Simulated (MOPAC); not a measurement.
# C7H6O2 (2-furanacrolein): PM7

Aim: the adiabatic ionisation energy of C7H6O2 (2-furanacrolein) at PM7, from 2 runs. 

The calculation is run with MOPAC 23.2.5.

6 further runs of the same task are left out: 1 that didn't finish, 5 set aside as unsound or not needed.

**Measured values to compare with.**

CRC Handbook of Chemistry and Physics quotes, for the gas at 298.15 K: heat of formation -25.3 kcal/mol.

The results are compared with them further down.

## Step 1: The system as given

The species is C7H6O2 (15 atoms), meant as a singlet with charge 0. As SMILES, `O=C/C=C/c1ccco1`. All atoms were displaced at random from a relaxed shape. The run starts from this shape.

Bond lengths: O1–C2 1.218 Å, C2–C3 1.436 Å, C3–C4 1.365 Å, C4–C5 1.399 Å, C5–C6 1.366 Å, C6–C7 1.405 Å, C7–C8 1.363 Å, C5–O9 1.371 Å, C8–O9 1.317 Å, C2–H10 1.112 Å, C3–H11 1.098 Å, C4–H12 1.066 Å, C6–H13 1.085 Å, C7–H14 1.073 Å, C8–H15 1.075 Å. Some angles: O1–C2–C3 125.6°, C2–C3–C4 123.3°, C3–C4–C5 125.8°, C4–C5–C6 130.8°, C4–C5–O9 121.8°, C6–C5–O9 107.4°, C5–C6–C7 108.1°, C6–C7–C8 105.0°, C7–C8–O9 111.2°, C5–O9–C8 108.4°.

## Step 2: A structure relaxation at PM7

Contents of job.mop:

```
GNORM=0.01 DISP EF CYCLES=300 GRADIENTS MULLIK PM7 AUX(PRECISION=6) T=10M THREADS=1
2-furanacrolein

O      3.717914 1    -2.022374 1    -0.609808 1
C      3.065112 1    -1.009319 1    -0.434716 1
C      1.640909 1    -0.953107 1    -0.259329 1
C      0.951255 1     0.213786 1    -0.099411 1
C     -0.431652 1     0.329860 1     0.076502 1
C     -1.221078 1     1.431047 1     0.246435 1
C     -2.550960 1     0.998089 1     0.378718 1
C     -2.492611 1    -0.358117 1     0.261117 1
O     -1.254236 1    -0.766819 1     0.073780 1
H      3.546858 1    -0.007323 1    -0.424748 1
H      1.093727 1    -1.904761 1    -0.293164 1
H      1.493117 1     1.131319 1    -0.074722 1
H     -0.878581 1     2.458449 1     0.304788 1
H     -3.424099 1     1.602797 1     0.528564 1
H     -3.253114 1    -1.117238 1     0.290218 1
```

Run with:

```
$ mopac job.mop
```

job.out:

```text
MOPAC v23.2.5
PM7 CALCULATION RESULTS
[...]
 *  GNORM      - EXIT WHEN GRADIENT NORM DROPS BELOW 0.010
[...]
           Empirical Formula: C7 H6 O2  =    15 atoms
      MOLECULAR POINT GROUP   :   Cs
[...]
 CYCLE:     1 TIME:   0.016 TIME LEFT: 10.00M  GRAD.:   156.292 HEAT: -14.39174
[...]
 CYCLE:    81 TIME:   0.008 TIME LEFT:  9.99M  GRAD.:     0.361 HEAT: -21.39422
[...]
     SCF FIELD WAS ACHIEVED
[...]
                              SUM =        -21.39422 KCAL/MOL = FINAL HEAT OF FORMATION
          TOTAL ENERGY            =      -1529.57834 EV
          ELECTRONIC ENERGY       =      -6317.16440 EV
          CORE-CORE REPULSION     =       4787.58606 EV
          COSMO AREA              =        160.09 SQUARE ANGSTROMS
          COSMO VOLUME            =        150.02 CUBIC ANGSTROMS
          GRADIENT NORM           =          0.36096          =       0.09320 PER ATOM
          IONIZATION POTENTIAL    =          9.367524 EV
          HOMO LUMO ENERGIES (EV) =         -9.368 -1.111
          NO. OF FILLED LEVELS    =         23
          MOLECULAR WEIGHT        =        122.1232         POINT GROUP:  Cs
[...]
                             CARTESIAN COORDINATES
   1    O        3.610326761    -2.092283048    -0.599666241
   2    C        3.069613252    -1.023048891    -0.445312634
   3    C        1.607062694    -0.919083557    -0.267017362
   4    C        0.999305682     0.263541851    -0.093620143
   5    C       -0.417919258     0.407986935     0.081534727
   6    C       -1.254999978     1.484619275     0.261506287
   7    C       -2.585993153     0.955596625     0.372902186
   8    C       -2.470585293    -0.405049280     0.254315789
   9    O       -1.158186730    -0.770433940     0.075016489
  10    H        3.660034401    -0.096611653    -0.433592836
  11    H        1.064921323    -1.866979749    -0.287046490
  12    H        1.559929483     1.206675485    -0.075478369
  13    H       -0.995369601     2.521331980     0.312197900
[...]
              NET ATOMIC CHARGES AND DIPOLE CONTRIBUTIONS
  ATOM NO.   TYPE          CHARGE      No. of ELECS.   s-Pop       p-Pop
    1          O          -0.413393        6.4134     1.87998     4.53341
    2          C           0.331914        3.6681     1.13376     2.53433
    3          C          -0.270634        4.2706     1.10519     3.16545
    4          C          -0.092558        4.0926     1.08315     3.00941
    5          C           0.061516        3.9385     1.08756     2.85092
    6          C          -0.196889        4.1969     1.08690     3.10999
    7          C          -0.241443        4.2414     1.08286     3.15859
    8          C           0.001619        3.9984     1.12411     2.87427
    9          O          -0.161409        6.1614     1.87488     4.28653
   10          H           0.109851        0.8901     0.89015
   11          H           0.187161        0.8128     0.81284
   12          H           0.165059        0.8349     0.83494
[...]
 DIPOLE           X         Y         Z       TOTAL
 POINT-CHG.    -2.101     3.332     0.525     3.974
 HYBRID         0.025    -0.496    -0.043     0.498
 SUM           -2.075     2.837     0.482     3.548
[...]
 * JOB ENDED NORMALLY *
[...]
```

It took 0.54 s on 1 thread of Arm Neoverse N1, shared host.

Steps, from the record of the run:

```csv
step,energy from the first frame kept (eV),largest force (eV/Å)
0,0.0000,3.3553
4,-0.2304,1.7891
8,-0.2818,0.4513
12,-0.2894,0.0926
16,-0.2944,0.1646
20,-0.2988,0.1773
24,-0.3025,0.1268
28,-0.3034,0.0532
32,-0.3036,0.0187
36,-0.3036,0.0051
40,-0.3036,0.0013
44,-0.3036,0.0027
48,-0.3036,0.0018
52,-0.3037,0.0050
56,-0.3036,0.0050
60,-0.3037,0.0118
64,-0.3037,0.0014
68,-0.3036,0.0059
72,-0.3036,0.0053
76,-0.3037,0.0028
80,-0.3037,0.0088
```

After the run. Bond lengths: O1–C2 1.208 Å, C2–C3 1.477 Å, C3–C4 1.341 Å, C4–C5 1.435 Å, C5–C6 1.376 Å, C6–C7 1.437 Å, C7–C8 1.371 Å, C5–O9 1.392 Å, C8–O9 1.374 Å, C2–H10 1.099 Å, C3–H11 1.092 Å, C4–H12 1.097 Å, C6–H13 1.070 Å, C7–H14 1.070 Å, C8–H15 1.066 Å. Some angles: O1–C2–C3 121.4°, C2–C3–C4 121.8°, C3–C4–C5 123.5°, C4–C5–C6 134.1°, C4–C5–O9 116.1°, C6–C5–O9 109.9°, C5–C6–C7 106.6°, C6–C7–C8 106.3°, C7–C8–O9 110.8°, C5–O9–C8 106.4°.

## Step 3: The doublet cation: a structure relaxation at PM7

Contents of run.mop:

```
DISP GNORM=0.05 CYCLES=300 DOUBLET CHARGE=1 UHF PM7 AUX(PRECISION=6) T=10M THREADS=1
PM7 optimise

O      3.610327 1    -2.092283 1    -0.599666 1
C      3.069613 1    -1.023049 1    -0.445313 1
C      1.607063 1    -0.919084 1    -0.267017 1
C      0.999306 1     0.263542 1    -0.093620 1
C     -0.417919 1     0.407987 1     0.081535 1
C     -1.255000 1     1.484619 1     0.261506 1
C     -2.585993 1     0.955597 1     0.372902 1
C     -2.470585 1    -0.405049 1     0.254316 1
O     -1.158187 1    -0.770434 1     0.075016 1
H      3.660034 1    -0.096612 1    -0.433593 1
H      1.064921 1    -1.866980 1    -0.287046 1
H      1.559929 1     1.206675 1    -0.075478 1
H     -0.995370 1     2.521332 1     0.312198 1
H     -3.472627 1     1.536388 1     0.518897 1
H     -3.142987 1    -1.232376 1     0.267910 1
```

Run with:

```
$ mopac run.mop
```

run.out:

```text
MOPAC v23.2.5
PM7 CALCULATION RESULTS
[...]
 *  GNORM      - EXIT WHEN GRADIENT NORM DROPS BELOW 0.050
[...]
           Empirical Formula: C7 H6 O2  =    15 atoms
      MOLECULAR POINT GROUP   :   Cs
[...]
 CYCLE:     1 TIME:   0.023 TIME LEFT: 10.00M  GRAD.:   153.158 HEAT:  183.0892
[...]
 CYCLE:    38 TIME:   0.008 TIME LEFT:  9.99M  GRAD.:     0.036 HEAT:  177.7759
[...]
     SCF FIELD WAS ACHIEVED
[...]
                              SUM =        177.77585 KCAL/MOL = FINAL HEAT OF FORMATION
          TOTAL ENERGY            =      -1520.94156 EV
          ELECTRONIC ENERGY       =      -6292.72337 EV
          CORE-CORE REPULSION     =       4771.78181 EV
          COSMO AREA              =        161.16 SQUARE ANGSTROMS
          COSMO VOLUME            =        151.17 CUBIC ANGSTROMS
          GRADIENT NORM           =          0.03608          =       0.00932 PER ATOM
          IONIZATION POTENTIAL    =         14.225632 EV
          ALPHA SOMO LUMO (EV)    =        -14.319 -6.624
          BETA  SOMO LUMO (EV)    =        -14.226 -7.881
          NO. OF ALPHA ELECTRONS  =         23
          NO. OF BETA  ELECTRONS  =         22
          MOLECULAR WEIGHT        =        122.1232         POINT GROUP:  Cs
[...]
                             CARTESIAN COORDINATES
   1    O        3.596643106    -2.104963439    -0.593684501
   2    C        3.102262642    -1.018759939    -0.449050177
   3    C        1.613156791    -0.925731911    -0.268597784
   4    C        0.979515381     0.272811956    -0.094032919
   5    C       -0.400485307     0.395078477     0.076736808
   6    C       -1.292665366     1.502679273     0.269853561
   7    C       -2.573987637     0.983584574     0.376889571
   8    C       -2.458857080    -0.420591356     0.250758168
   9    O       -1.163783911    -0.780129960     0.070956281
  10    H        3.682762264    -0.088298933    -0.441798155
  11    H        1.080771968    -1.885547015    -0.287848636
  12    H        1.560724399     1.215085381    -0.082715190
  13    H       -0.994600142     2.545555225     0.319260343
[...]
              NET ATOMIC CHARGES AND DIPOLE CONTRIBUTIONS
  ATOM NO.   TYPE          CHARGE      No. of ELECS.   s-Pop       p-Pop
    1          O          -0.259906        6.2599     1.88390     4.37601
    2          C           0.263242        3.7368     1.14497     2.59179
    3          C          -0.043287        4.0433     1.15944     2.88385
    4          C          -0.205397        4.2054     1.08365     3.12174
    5          C           0.222797        3.7772     1.13088     2.64633
    6          C          -0.077479        4.0775     1.11869     2.95879
    7          C          -0.199261        4.1993     1.10491     3.09436
    8          C           0.213744        3.7863     1.17993     2.60632
    9          O          -0.160056        6.1601     1.87398     4.28607
   10          H           0.154880        0.8451     0.84512
   11          H           0.193213        0.8068     0.80679
   12          H           0.215893        0.7841     0.78411
[...]
 DIPOLE           X         Y         Z       TOTAL
 POINT-CHG.    -5.035     4.205     0.925     6.625
 HYBRID        -0.162    -0.605    -0.029     0.627
 SUM           -5.196     3.600     0.895     6.385
[...]
                    (S**2)  =    0.838829
[...]
 * JOB ENDED NORMALLY *
[...]
```

Wall time 0.38 s (1 thread of Arm Neoverse N1, shared host).

Steps, from the record of the run:

```csv
step,energy from the first frame kept (eV),largest force (eV/Å)
0,0.0000,3.8151
2,-0.1236,2.6142
4,-0.2173,0.7421
6,-0.2275,0.2664
8,-0.2291,0.1193
10,-0.2295,0.1414
12,-0.2300,0.0653
14,-0.2302,0.0251
16,-0.2303,0.0196
18,-0.2304,0.0116
20,-0.2304,0.0083
22,-0.2304,0.0037
24,-0.2304,0.0028
26,-0.2304,0.0018
28,-0.2304,0.0012
30,-0.2304,0.0009
32,-0.2304,0.0013
34,-0.2304,0.0010
36,-0.2304,0.0011
37,-0.2304,0.0009
```

After the run. Bond lengths: O1–C2 1.202 Å, C2–C3 1.503 Å, C3–C4 1.367 Å, C4–C5 1.396 Å, C5–C6 1.435 Å, C6–C7 1.387 Å, C7–C8 1.415 Å, C5–O9 1.401 Å, C8–O9 1.356 Å, C2–H10 1.097 Å, C3–H11 1.098 Å, C4–H12 1.107 Å, C6–H13 1.086 Å, C7–H14 1.087 Å, C8–H15 1.085 Å. Some angles: O1–C2–C3 118.5°, C2–C3–C4 121.9°, C3–C4–C5 123.4°, C4–C5–C6 134.3°, C4–C5–O9 117.7°, C6–C5–O9 108.0°, C5–C6–C7 107.2°, C6–C7–C8 106.8°, C7–C8–O9 110.7°, C5–O9–C8 107.3°.

## Step 4: What came out

Level: PM7.

```
                                                               quantity           value
                                    run 1, PM7: total energy at the end    -56.21097 Eh
                                              run 1, PM7: dipole moment          3.55 D
                                                run 1, PM7: HOMO energy        -9.37 eV
                                                run 1, PM7: LUMO energy        -1.11 eV
                                              run 1, PM7: HOMO–LUMO gap         8.26 eV
                                          run 1, PM7: dispersion energy    -6.04 kJ/mol
                                          run 1, PM7: heat of formation  -21.4 kcal/mol
                                doublet cation: total energy at the end    -55.89357 Eh
                             doublet cation: HOMO energy (over α and β)       -14.23 eV
                             doublet cation: LUMO energy (over α and β)        -7.88 eV
                                      doublet cation: dispersion energy    -6.04 kJ/mol
                                      doublet cation: heat of formation  177.8 kcal/mol
                                                   doublet cation: ⟨S²⟩           0.839
adiabatic ionisation energy (to the doublet cation, no zero-point term)        8.637 eV
```

The adiabatic ionisation energy (to the doublet cation, no zero-point term) is 8.64 eV (199 kcal/mol). The optimisation (run 1, PM7) took 80 steps and changed the energy by -0.304 eV. The measured heat of formation at 298 K is -25.3 kcal/mol (CRC Handbook of Chemistry and Physics); the method is off by +3.9 kcal/mol. The optimisation (doublet cation) took 37 steps and changed the energy by -0.230 eV.
